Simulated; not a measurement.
# NaYC: from a guess to a relaxed structure

Where does this trial cell of NaYC go when cell and atoms are let free?

Computed with an electronic-structure code (DFT PBE, scalar-relativistic, plane waves, PAW, unless a step's input says otherwise).

## 1. Starting point

It takes space group Pmmm (No. 47, orthorhombic). Conventional cell: a = 3.728 Å, b = 3.754 Å, c = 3.783 Å, α = 90.00°, β = 90.00°, γ = 90.00°. Na (site symmetry mmm) has 4 C at 2.65 Å as nearest neighbours. Y (site symmetry mmm) has 2 C at 1.89 Å as nearest neighbours. C (site symmetry mmm) is surrounded by 2 Y at 1.89 Å and 4 Na at 2.65 Å.

Coordinates:

```cif
data_structure
_symmetry_space_group_name_H-M 'Pmmm'
_symmetry_Int_Tables_number 47
_cell_length_a 3.7283
_cell_length_b 3.7539
_cell_length_c 3.7827
_cell_angle_alpha 90.000
_cell_angle_beta 90.000
_cell_angle_gamma 90.000
_cell_volume 52.94
loop_
_atom_site_label
_atom_site_type_symbol
_atom_site_symmetry_multiplicity
_atom_site_Wyckoff_symbol
_atom_site_fract_x
_atom_site_fract_y
_atom_site_fract_z
_atom_site_occupancy
Na1 Na 1 a 0.00000 0.00000 0.00000 1
Y1 Y 1 h 0.50000 0.50000 0.50000 1
C1 C 1 f 0.50000 0.50000 0.00000 1
```

A structure generator made this guess: species swapped into a database cell of TbCoC (Pmmm, No. 47), with Na on the Tb sites and Y on the Co sites. The dimensions are guesses.

## 2. A first look at the guess

File input.yaml:

```yaml
crystal:
  lattice:
    - [3.72826242, 0.0, 0.0]
    - [0.0, 3.75390673, 0.0]
    - [0.0, 0.0, 3.78265349]
  atoms:
    - { symbol: Na, position: [0.0, 0.0, 0.0] }
    - { symbol: "Y", position: [0.5, 0.5, 0.5] }
    - { symbol: C, position: [0.5, 0.5, 0.0] }
basis:
  ecutwfc: 420
kpoints:
  mp_grid: { grid: [6, 6, 6] }
hamiltonian:
  xc: pbe
scf:
  occupations: { method: gaussian, width: 0.1 }
  lower_state_search: "off"
output:
  forces: true
  stress: true
  eigenvalues: true
```

The run is started by

```console
$ dft run input.yaml --threads 1 --pin off --max-ram 2048MiB --backend cpu --events-out ev --progress --plain --runs-dir out
```

What it wrote (excerpt; [...] marks lines left out):

```text
Warning: RAYON_NUM_THREADS=1 ignored (pool sized by the plan → 1); use --threads N
[...]
Pseudopotentials: kind: paw
Pseudopotential: Na, paw, valence charge 9, recommended cutoff 420 eV (normal), Na.paw
Pseudopotential: Y, paw, valence charge 11, recommended cutoff 420 eV (normal), Y.paw
Pseudopotential: C, paw, valence charge 4, recommended cutoff 420 eV (normal), C.paw
Functional definition: PBE
[...]
Crystal: 3 atoms, lattice volume = 52.940 Å³
Basis set: ecut = 420 eV, 1021 PW (Γ), exchange–correlation on 50×54×54 points (8 copies of the dense FFT grid, shifted against one another)
Bands: 16, of which v1, the nominal top of the filled ones, is band 12 counted from 1 (11 counted from 0)
Symmetry: 8 space group operations
Space group: Pmmm (ITA 47), of the structure as read, at distance tolerance 3.8e-5 Å
k-points: 64 of 216
[...]
SCF iter   1: F=—  HF=-5581.652200 eV  |F-HF|=—  |Δ(HF+E_count)|=         —  Δρ=9.49e-3  dr2=7.51e-2  ethr=1.77e-3  ⟨swp⟩=5.3  Hψ=5011  notcnv=0
[...]
SCF iter   8: F=-5581.637025 eV  HF=-5581.637025 eV  |F-HF|=1.78e-9  |Δ(HF+E_count)|=   9.53e-9  Δρ=3.87e-6  dr2=6.98e-9  ethr=4.17e-10  ⟨swp⟩=4.5  Hψ=3320  notcnv=0
[...]
SCF converged after 8 iterations
Free energy (F): -5581.637025 eV
[...]
E sigma→0 (E₀):  -5581.632003 eV
Entropy (-TS):   -0.010043 eV (-3.348 meV/atom)
Fermi energy:    8.484421 eV
[...]
--- Forces (eV/Å), atoms counted from 1 ---
  atom   1  Na     0.00000000     0.00000000     0.00000000
  atom   2  Y     -0.00000000     0.00000000     0.00000000
  atom   3  C      0.00000000     0.00000000     0.00000000
[...]
--- Stress (GPa, compression-positive) ---
        9.739401       0.000000       0.000000
        0.000000       9.404233       0.000000
        0.000000       0.000000      68.590368
  P = ⅓ Tr σ = 29.2447 GPa (292.447 kbar)
--- Band table (eV; the first three rows and the last of 64) ---
  k-point 0: bands = ["-42.8923", "-32.8758", "-14.9203", "-14.7948", "-14.7943", "-13.7732", "-12.9449", "-12.9381", "-1.4805", "5.7929", "8.6896", "8.7343", "8.9062", "12.4466", "12.4874", "12.6368"]
[...]
```

It took 2.7 s on 1 thread of Arm Neoverse V2, shared host; peak memory 0.33 GiB.

The probe gives pressure 29.2 GPa, largest force 0.00 eV/Å, gap on this mesh none (metal). A guess like this is first relaxed loosely on the coarse mesh.

## 3. Rough relaxation on the coarse mesh

Edit input.yaml of step 2 so:

```diff
@@ -22 +22,6 @@
   eigenvalues: true
+relax:
+  adjacent_minimum: "off"
+  f_tol: 0.04
+  max_steps: 70
+  cell: { stress_tol: 0.4 }
```

The run is started by

```console
$ dft run input.yaml --threads 1 --pin off --max-ram 2048MiB --backend cpu --events-out ev --progress --plain --runs-dir out
```

What it wrote:

```text
Warning: RAYON_NUM_THREADS=1 ignored (pool sized by the plan → 1); use --threads N
Engine: dft, aarch64-unknown-linux-gnu
[... 5 set-up lines as earlier in the session ...]
  parameter kappa = 0.804
  parameter beta = 0.06672455060314922
  exchange = pbe_x(kappa = kappa, mu = beta*pi^2/3)
  correlation = pbe_c(beta = beta)
Crystal: 3 atoms, lattice volume = 52.940 Å³
Basis set: ecut = 420 eV, 1021 PW (Γ), exchange–correlation on 50×54×54 points (8 copies of the dense FFT grid, shifted against one another)
Bands: 16, of which v1, the nominal top of the filled ones, is band 12 counted from 1 (11 counted from 0)
[... 2 set-up lines as earlier in the session ...]
k-points: 64 of 216
Non-local potential: Na, projectors of the file, l = 0: 3, l = 1: 2, l = 2: 1
Non-local potential: Y, projectors of the file, l = 0: 3, l = 1: 2, l = 2: 2, l = 3: 1
Non-local potential: C, projectors of the file, l = 0: 2, l = 1: 2, l = 2: 1
PAW form: soft (Blöchl's): semilocal exchange-correlation on the pseudo side does not see the compensation charge
PAW one-centre angular grid: Na, 110 points (default); XC on 64 Gauss nodes
PAW one-centre angular grid: Y, 590 points (default); XC on 64 Gauss nodes
PAW one-centre angular grid: C, 110 points (default); XC on 64 Gauss nodes
Initial density: superposition of atomic densities (neutral atoms: chi_scale 0, normalization atom), corrected by the library's trained network
Initial wavefunctions: pseudopotential atomic-orbital guess
Functional: x = pbe(κ = 0.804, μ = 0.2195149727645171), c = pbe(β = 0.06672455060314922)
SCF iter   1: F=—  HF=-5581.652200 eV  |F-HF|=—  |Δ(HF+E_count)|=         —  Δρ=9.49e-3  dr2=7.51e-2  ethr=1.77e-3  ⟨swp⟩=5.3  Hψ=5011  notcnv=0
preconditioner: auto → Kerker (q_TF=auto, 2.391 Å⁻¹)  [metal: Δε(μ)=0.048 eV  Ē_g=6.398 eV  σ=0.100 eV  W_gap=0.26  n_scr=18 (ndim 8)  ℏωp=14.4 eV  f_vac=0.000  D(μ)=2.51/eV (n_scr^D=26)]
SCF iter   2: F=—  HF=-5581.640525 eV  |F-HF|=—  |Δ(HF+E_count)|=   1.17e-2  Δρ=4.88e-3  dr2=1.65e-2  ethr=3.13e-4  ⟨swp⟩=1.0  Hψ=1537  notcnv=0
SCF iter   3: F=—  HF=-5581.637802 eV  |F-HF|=—  |Δ(HF+E_count)|=   2.72e-3  Δρ=1.80e-3  dr2=3.79e-3  ethr=6.87e-5  ⟨swp⟩=2.0  Hψ=1310  notcnv=0
SCF iter   4: F=—  HF=-5581.637075 eV  |F-HF|=—  |Δ(HF+E_count)|=   7.27e-4  Δρ=5.85e-4  dr2=2.50e-4  ethr=1.58e-5  ⟨swp⟩=2.1  Hψ=1223  notcnv=0
SCF iter   5: F=—  HF=-5581.637030 eV  |F-HF|=—  |Δ(HF+E_count)|=   4.53e-5  Δρ=1.34e-4  dr2=7.69e-6  ethr=1.04e-6  ⟨swp⟩=2.7  Hψ=1590  notcnv=0
SCF iter   6: F=—  HF=-5581.637025 eV  |F-HF|=—  |Δ(HF+E_count)|=   4.47e-6  Δρ=4.46e-5  dr2=9.91e-7  ethr=3.20e-8  ⟨swp⟩=2.0  Hψ=1681  notcnv=0
SCF iter   7: F=—  HF=-5581.637025 eV  |F-HF|=—  |Δ(HF+E_count)|=   3.96e-8  Δρ=1.58e-5  dr2=1.21e-7  ethr=4.13e-9  ⟨swp⟩=2.2  Hψ=1481  notcnv=0
SCF iter   8: F=-5581.637025 eV  HF=-5581.637025 eV  |F-HF|=1.78e-9  |Δ(HF+E_count)|=   9.53e-9  Δρ=3.87e-6  dr2=6.98e-9  ethr=4.17e-10  ⟨swp⟩=4.5  Hψ=3320  notcnv=0
SCF 1 converged in 8 iterations: F = -5581.637025 eV  dr2 = 6.98e-9
relax step   1: F+E_penalty+E_count = -5581.63702507 eV  Δ(F+E_penalty+E_count) = +0.000e0 eV  max|allowed force component| = 4.667e-30 eV/Å  Δτ_max = 0.0000 Å  P = +29.245 GPa  Ω = 52.940 Å³  (8 SCF iters, dr2 threshold 1.00e-7 eV, accepted)
Crystal: 3 atoms, lattice volume = 56.869 Å³
Basis set: ecut = 420 eV, 1105 PW (Γ), exchange–correlation on 50×54×54 points (8 copies of the dense FFT grid, shifted against one another)
Initial density: handed on by an earlier stage of this run
Initial wavefunctions: those handed on with the density
iter 1 solved again at ethr=2.88e-3 eV; its pass at ethr=3.10e-3 eV (dr2=6.90e-1 eV) is discarded
SCF iter   1: F=—  HF=-5582.675091 eV  |F-HF|=—  |Δ(HF+E_count)|=         —  Δρ=2.46e-2  dr2=6.94e-1  ethr=2.88e-3  ⟨swp⟩=1.0  Hψ=6399  notcnv=0
preconditioner: auto → Kerker (q_TF=auto, 2.363 Å⁻¹)  [metal: Δε(μ)=0.014 eV  Ē_g=5.777 eV  σ=0.100 eV  W_gap=0.08  n_scr=18 (ndim 8)  ℏωp=13.9 eV  f_vac=0.000  D(μ)=2.57/eV (n_scr^D=26)]
SCF iter   2: F=—  HF=-5582.567012 eV  |F-HF|=—  |Δ(HF+E_count)|=   1.08e-1  Δρ=5.08e-3  dr2=1.41e-2  ethr=2.88e-3  ⟨swp⟩=2.0  Hψ=1502  notcnv=0
SCF iter   3: F=—  HF=-5582.564656 eV  |F-HF|=—  |Δ(HF+E_count)|=   2.36e-3  Δρ=2.92e-3  dr2=5.70e-3  ethr=5.87e-5  ⟨swp⟩=1.1  Hψ=1398  notcnv=0  defer=2
SCF iter   4: F=—  HF=-5582.562920 eV  |F-HF|=—  |Δ(HF+E_count)|=   1.74e-3  Δρ=5.36e-4  dr2=3.01e-4  ethr=2.38e-5  ⟨swp⟩=2.0  Hψ=1275  notcnv=0  defer=2
SCF iter   5: F=—  HF=-5582.562878 eV  |F-HF|=—  |Δ(HF+E_count)|=   4.20e-5  Δρ=1.68e-4  dr2=1.92e-5  ethr=1.25e-6  ⟨swp⟩=2.5  Hψ=1409  notcnv=0  defer=2
SCF iter   6: F=—  HF=-5582.562876 eV  |F-HF|=—  |Δ(HF+E_count)|=   1.71e-6  Δρ=6.14e-5  dr2=1.65e-6  ethr=7.99e-8  ⟨swp⟩=2.0  Hψ=1782  notcnv=0  defer=2
SCF iter   7: F=-5582.562876 eV  HF=-5582.562876 eV  |F-HF|=1.13e-7  |Δ(HF+E_count)|=   2.65e-7  Δρ=1.77e-5  dr2=2.67e-7  ethr=1.25e-9  ⟨swp⟩=5.4  Hψ=4702  notcnv=0
SCF 2 converged in 7 iterations: F = -5582.562876 eV  dr2 = 2.67e-7
relax step   2: F+E_penalty+E_count = -5582.56287572 eV  Δ(F+E_penalty+E_count) = -9.259e-1 eV  max|allowed force component| = 2.330e-29 eV/Å  Δτ_max = 0.0000 Å  P = +17.388 GPa  Ω = 56.869 Å³  energy of the carried Pulay correction = -2.022e-3 eV  (7 SCF iters, dr2 threshold 3.00e-7 eV, accepted)
Crystal: 3 atoms, lattice volume = 61.890 Å³
Basis set: ecut = 420 eV, 1221 PW (Γ), exchange–correlation on 50×54×54 points (8 copies of the dense FFT grid, shifted against one another)
SCF iter   1: F=—  HF=-5583.194986 eV  |F-HF|=—  |Δ(HF+E_count)|=         —  Δρ=2.46e-2  dr2=8.36e-1  ethr=3.10e-3  ⟨swp⟩=6.0  Hψ=4781  notcnv=0
preconditioner: auto → Kerker (q_TF=auto, 2.330 Å⁻¹)  [metal: Δε(μ)=0.032 eV  Ē_g=5.478 eV  σ=0.100 eV  W_gap=0.18  n_scr=18 (ndim 8)  ℏωp=13.4 eV  f_vac=0.000  D(μ)=2.32/eV (n_scr^D=18)]
SCF iter   2: F=—  HF=-5583.083028 eV  |F-HF|=—  |Δ(HF+E_count)|=   1.12e-1  Δρ=6.75e-3  dr2=2.78e-2  ethr=3.10e-3  ⟨swp⟩=2.0  Hψ=1845  notcnv=0  defer=3
SCF iter   3: F=—  HF=-5583.078222 eV  |F-HF|=—  |Δ(HF+E_count)|=   4.81e-3  Δρ=3.20e-3  dr2=7.15e-3  ethr=1.16e-4  ⟨swp⟩=2.0  Hψ=1215  notcnv=0  defer=8
SCF iter   4: F=—  HF=-5583.076167 eV  |F-HF|=—  |Δ(HF+E_count)|=   2.06e-3  Δρ=9.40e-4  dr2=1.27e-3  ethr=2.98e-5  ⟨swp⟩=2.0  Hψ=1266  notcnv=0  defer=8
SCF iter   5: F=—  HF=-5583.075929 eV  |F-HF|=—  |Δ(HF+E_count)|=   2.38e-4  Δρ=2.76e-4  dr2=9.04e-5  ethr=5.27e-6  ⟨swp⟩=2.0  Hψ=1162  notcnv=0  defer=8
SCF iter   6: F=—  HF=-5583.075976 eV  |F-HF|=—  |Δ(HF+E_count)|=   4.71e-5  Δρ=6.42e-5  dr2=1.82e-6  ethr=3.77e-7  ⟨swp⟩=2.2  Hψ=1293  notcnv=0  defer=12
SCF iter   7: F=—  HF=-5583.075976 eV  |F-HF|=—  |Δ(HF+E_count)|=   3.02e-7  Δρ=2.13e-5  dr2=3.86e-7  ethr=1.25e-9  ⟨swp⟩=6.4  Hψ=4767  notcnv=0
SCF iter   8: F=-5583.075976 eV  HF=-5583.075976 eV  |F-HF|=1.46e-8  |Δ(HF+E_count)|=   8.06e-8  Δρ=6.37e-6  dr2=4.89e-8  ethr=1.25e-9  ⟨swp⟩=4.2  Hψ=3118  notcnv=0
SCF 3 converged in 8 iterations: F = -5583.075976 eV  dr2 = 4.89e-8
relax step   3: F+E_penalty+E_count = -5583.07597589 eV  Δ(F+E_penalty+E_count) = -5.131e-1 eV  max|allowed force component| = 7.534e-29 eV/Å  Δτ_max = 0.0000 Å  P = +7.824 GPa  Ω = 61.890 Å³  energy of the carried Pulay correction = -4.478e-3 eV  (8 SCF iters, dr2 threshold 3.00e-7 eV, accepted)
[... from here on, the SCF cycles and remarks between the steps are left out ...]
relax step   4: F+E_penalty+E_count = -5583.25682160 eV  Δ(F+E_penalty+E_count) = -1.808e-1 eV  max|allowed force component| = 2.595e-29 eV/Å  Δτ_max = 0.0000 Å  P = +0.505 GPa  Ω = 70.382 Å³  energy of the carried Pulay correction = -8.452e-3 eV  (9 SCF iters, dr2 threshold 3.00e-7 eV, accepted)
relax step   5: F+E_penalty+E_count = -5583.26474723 eV  Δ(F+E_penalty+E_count) = -7.926e-3 eV  max|allowed force component| = 1.210e-28 eV/Å  Δτ_max = 0.0000 Å  P = +0.306 GPa  Ω = 70.094 Å³  energy of the carried Pulay correction = -8.229e-3 eV  (6 SCF iters, dr2 threshold 3.00e-7 eV, accepted)
relax step   6: F+E_penalty+E_count = -5583.27008173 eV  Δ(F+E_penalty+E_count) = -5.335e-3 eV  max|allowed force component| = 4.207e-30 eV/Å  Δτ_max = 0.0000 Å  P = +0.168 GPa  Ω = 69.935 Å³  energy of the carried Pulay correction = -8.043e-3 eV  (6 SCF iters, dr2 threshold 3.00e-7 eV, accepted)
relax step   7: F+E_penalty+E_count = -5583.27637996 eV  Δ(F+E_penalty+E_count) = -6.298e-3 eV  max|allowed force component| = 0.000e0 eV/Å  Δτ_max = 0.0000 Å  P = -0.024 GPa  Ω = 69.468 Å³  energy of the carried Pulay correction = -7.629e-3 eV  (6 SCF iters, dr2 threshold 3.00e-7 eV, accepted)
relax step   8: F+E_penalty+E_count = -5583.31728902 eV  Δ(F+E_penalty+E_count) = -4.091e-2 eV  max|allowed force component| = 4.240e-30 eV/Å  Δτ_max = 0.0000 Å  P = +0.681 GPa  Ω = 69.468 Å³  stress off target by 1.44e0 GPa  SCF on the basis re-selected at this cell (its energy is not comparable with the rows above)  (7 SCF iters)
relax step   9: F+E_penalty+E_count = -5583.30906516 eV  Δ(F+E_penalty+E_count) = +8.224e-3 eV  max|allowed force component| = 1.975e-29 eV/Å  Δτ_max = 0.0000 Å  P = -0.407 GPa  Ω = 69.623 Å³  energy of the carried Pulay correction = -2.808e-5 eV  (7 SCF iters, dr2 threshold 3.00e-7 eV, rejected (line search))
relax step  10: F+E_penalty+E_count = -5583.32007905 eV  Δ(F+E_penalty+E_count) = -2.790e-3 eV  max|allowed force component| = 1.052e-30 eV/Å  Δτ_max = 0.0000 Å  P = +0.086 GPa  Ω = 70.034 Å³  energy of the carried Pulay correction = -2.384e-4 eV  (8 SCF iters, accepted)
relax step  11: F+E_penalty+E_count = -5583.32003444 eV  Δ(F+E_penalty+E_count) = +4.461e-5 eV  max|allowed force component| = 4.339e-29 eV/Å  Δτ_max = 0.0000 Å  P = -0.029 GPa  Ω = 70.594 Å³  energy of the carried Pulay correction = -5.089e-4 eV  (7 SCF iters, accepted)
Basis set: ecut = 420 eV, 1363 PW (Γ), exchange–correlation on 54×54×64 points (8 copies of the dense FFT grid, shifted against one another)
iter 1 solved again at ethr=1.53e-7 eV; its pass at ethr=3.10e-3 eV (dr2=3.67e-5 eV) is discarded
SCF iter   1: F=—  HF=-5583.320326 eV  |F-HF|=—  |Δ(HF+E_count)|=         —  Δρ=1.85e-4  dr2=7.69e-7  ethr=1.53e-7  ⟨swp⟩=3.0  Hψ=7402  notcnv=0
preconditioner: auto → Kerker (q_TF=auto, 2.279 Å⁻¹)  [metal: Δε(μ)=0.038 eV  Ē_g=5.127 eV  σ=0.100 eV  W_gap=0.21  n_scr=18 (ndim 8)  ℏωp=12.5 eV  f_vac=0.000  D(μ)=3.42/eV (n_scr^D=28)]
SCF iter   2: F=—  HF=-5583.320495 eV  |F-HF|=—  |Δ(HF+E_count)|=   1.69e-4  Δρ=9.34e-5  dr2=1.69e-7  ethr=3.20e-9  ⟨swp⟩=2.0  Hψ=1659  notcnv=0
SCF iter   3: F=—  HF=-5583.320565 eV  |F-HF|=—  |Δ(HF+E_count)|=   6.99e-5  Δρ=4.41e-6  dr2=3.49e-9  ethr=7.04e-10  ⟨swp⟩=2.0  Hψ=1773  notcnv=0
iter 4 did not close the SCF: its close was put off for the readings that it lacked (scf_convergence_deferred on its scf_iter line)
SCF iter   4: F=-5583.320565 eV  HF=-5583.320565 eV  |F-HF|=2.70e-10  |Δ(HF+E_count)|=   1.17e-7  Δρ=7.28e-7  dr2=3.70e-10  ethr=1.45e-11  ⟨swp⟩=2.3  Hψ=1377  notcnv=0
iter 5 did not close the SCF: its close was put off for the readings that it lacked (scf_convergence_deferred on its scf_iter line)
SCF iter   5: F=-5583.320565 eV  HF=-5583.320565 eV  |F-HF|=8.19e-12  |Δ(HF+E_count)|=  3.77e-10  Δρ=2.09e-7  dr2=6.20e-11  ethr=1.54e-12  ⟨swp⟩=2.0  Hψ=1201  notcnv=0
SCF iter   6: F=-5583.320565 eV  HF=-5583.320565 eV  |F-HF|=3.64e-12  |Δ(HF+E_count)|=  7.28e-12  Δρ=1.04e-7  dr2=6.23e-12  ethr=1.00e-12  ⟨swp⟩=2.0  Hψ=3063  notcnv=0
SCF 12 converged in 6 iterations: F = -5583.320565 eV  dr2 = 6.23e-12
relax step  12: F+E_penalty+E_count = -5583.32056544 eV  Δ(F+E_penalty+E_count) = -5.310e-4 eV  max|allowed force component| = 7.573e-29 eV/Å  Δτ_max = 0.0000 Å  P = -0.029 GPa  Ω = 70.594 Å³  stress off target by 7.76e-2 GPa  SCF on the basis re-selected at this cell (its energy is not comparable with the rows above)  (6 SCF iters)
basis re-selected at this cell: Δ(F+E_penalty+E_count) = -5.310e-4 eV, ΔP = +0.001 GPa vs the last step (what re-selecting the basis moved, of the pressure what is left beyond the Pulay correction that the steps carried, after the strain that the cell walked since its last selection, with what the two solves' SCF thresholds leave and, on support functions, any second-order correction that the steps lacked; it is no measure of the basis error at this ecutwfc). The dense FFT grid was sized anew with the basis: this SCF ran on 27×27×32 points, the steps before it on 27×27×30, so part of this shift can come from that change (see relax.cell in the input reference). This SCF's stress stands 7.76e-2 GPa from its target on what of the cell is left free (relax.cell.stress_tol is 4.00e-1 GPa) and its largest allowed force component is 7.57e-29 eV/Å (relax.f_tol is 4.00e-2 eV/Å): within both
SCF converged after 6 iterations
Free energy (F): -5583.320565 eV
Harris-Foulkes:  -5583.320565 eV  (|F-HF|=3.64e-12)
Internal energy: -5583.303440 eV  (E = F + TS)
E sigma→0 (E₀):  -5583.312003 eV
Entropy (-TS):   -0.017125 eV (-5.708 meV/atom)
Fermi energy:    5.658180 eV
--- Per-component energies (eV) ---
  E_band       = -348.527599
  E_kinetic    = 507.856148
  E_local      = -2108.368073  (includes V_loc(G=0)·N_el)
  E_nonlocal   = 193.357598
  E_hartree    = 731.232548
  E_xc         = -258.144443
  E_vxc        = -305.674574  (∫ρ·V_xc dr)
  E_paw        = -3186.581550  (= ΣΔE_a)
  E_vpaw       = -98.163753  (= ΣTr[D̂ρ^β])
  E_aug_tail   = -0.000019  (compensation charges beyond the density's cutoff)
  E_ewald      = -1462.655648
  E_smearing   = -0.017125  (= −TS)
  E_closure    = -0.000000  (closes the sum)
  Σ components = -5583.320565   (vs F -5583.320565, Δ=0.00e0)
--- Forces (eV/Å), atoms counted from 1 ---
  atom   1  Na     0.00000000    -0.00000000     0.00000000
  atom   2  Y      0.00000000    -0.00000000     0.00000000
  atom   3  C      0.00000000     0.00000000     0.00000000
  max |Σ_I F_I| component: 1.51e-28 eV/Å
--- Stress (GPa, compression-positive) ---
       -0.061106       0.000000       0.000000
        0.000000      -0.077616       0.000000
        0.000000       0.000000       0.053109
  P = ⅓ Tr σ = -0.0285 GPa (-0.285 kbar)
--- Band table (eV; the first three rows and the last of 64) ---
  k-point 0: bands = ["-45.5579", "-36.6379", "-17.5591", "-17.4488", "-17.4487", "-16.7449", "-16.7441", "-16.5395", "-3.5263", "3.5276", "6.1060", "6.1114", "6.2570", "6.2837", "8.9891", "8.9941"]
  k-point 1: bands = ["-45.5579", "-36.6377", "-17.5590", "-17.4481", "-17.4480", "-16.7445", "-16.7436", "-16.5604", "-3.2587", "3.5873", "5.4347", "5.7377", "5.7430", "6.3202", "9.4191", "9.6804"]
  k-point 2: bands = ["-45.5579", "-36.6372", "-17.5586", "-17.4467", "-17.4466", "-16.7437", "-16.7428", "-16.6018", "-2.6140", "3.3542", "4.3296", "5.2266", "5.2319", "6.4564", "9.2657", "9.4595"]
  k-point 63: bands = ["-45.5573", "-36.6249", "-17.5560", "-17.4571", "-17.4569", "-16.8445", "-16.8443", "-16.5943", "-1.6831", "3.4408", "3.6580", "3.6604", "5.6400", "8.8899", "8.8904", "10.3160"]
--- Relaxed structure (10 steps of the walk, 9 accepted, 2 SCFs on fresh bases) ---
  F+E_penalty+E_count = -5583.32056544 eV   max|allowed force component| = 7.573e-29 eV/Å   (the final SCF, on the basis selected at the relaxed cell)
  cell:  # Å, volume = 70.5937 Å³
    - [3.9549350606257865, 0.0, 0.0]
    - [0.0, 3.95846923699219, 0.0]
    - [0.0, 0.0, 4.509200491632325]
  atoms:
    - { symbol: Na, position: [1.7488241432750199e-35, 0.0, 0.0] }
    - { symbol: Y, position: [0.4999999999999999, 0.49999999999999994, 0.49999999999999994] }
    - { symbol: C, position: [0.4999999999999999, 0.49999999999999994, 0.0] }
```

Run time: 42 s. Hardware: 1 thread of Arm Neoverse V2, shared host; peak memory 0.37 GiB.

Step by step:

```
step  E - E(step 1) (eV/cell)  largest force component (eV/Å)  pressure (GPa)  volume (Å³)
   1                   0.0000                          0.0000           29.24        52.94
   2                  -0.9259                          0.0000           17.39        56.87
   3                  -1.4390                          0.0000            7.82        61.89
   4                  -1.6198                          0.0000            0.50        70.38
   5                  -1.6277                          0.0000            0.31        70.09
   6                  -1.6331                          0.0000            0.17        69.93
   7                  -1.6394                          0.0000           -0.02        69.47
   8                  -1.6803                          0.0000            0.68        69.47
   9                  -1.6720                          0.0000           -0.41        69.62
  10                  -1.6831                          0.0000            0.09        70.03
  11                  -1.6830                          0.0000           -0.03        70.59
  12                  -1.6835                          0.0000           -0.03        70.59
```

Step 1 is the start. Steps 8, 12 each repeat the geometry before them on a plane-wave basis chosen anew, so the energy can jump there without any move. Step 9 was tried and not accepted.

|  | before | after | change |
| --- | --- | --- | --- |
| a (Å) | 3.728 | 3.955 | +6.1 % |
| b (Å) | 3.754 | 3.958 | +5.4 % |
| c (Å) | 3.783 | 4.509 | +19.2 % |
| volume (Å³/atom) | 17.65 | 23.53 | +33.3 % |
| shortest distance (Å) | 1.891 | 2.255 | +19.2 % |
| space group (0.01 Å) | Pmmm | P4/mmm | changed |

Forces and stress were held to the start's 8 operations: a distortion of lower symmetry was not tested.

(Part 1 of 2 ends here.)
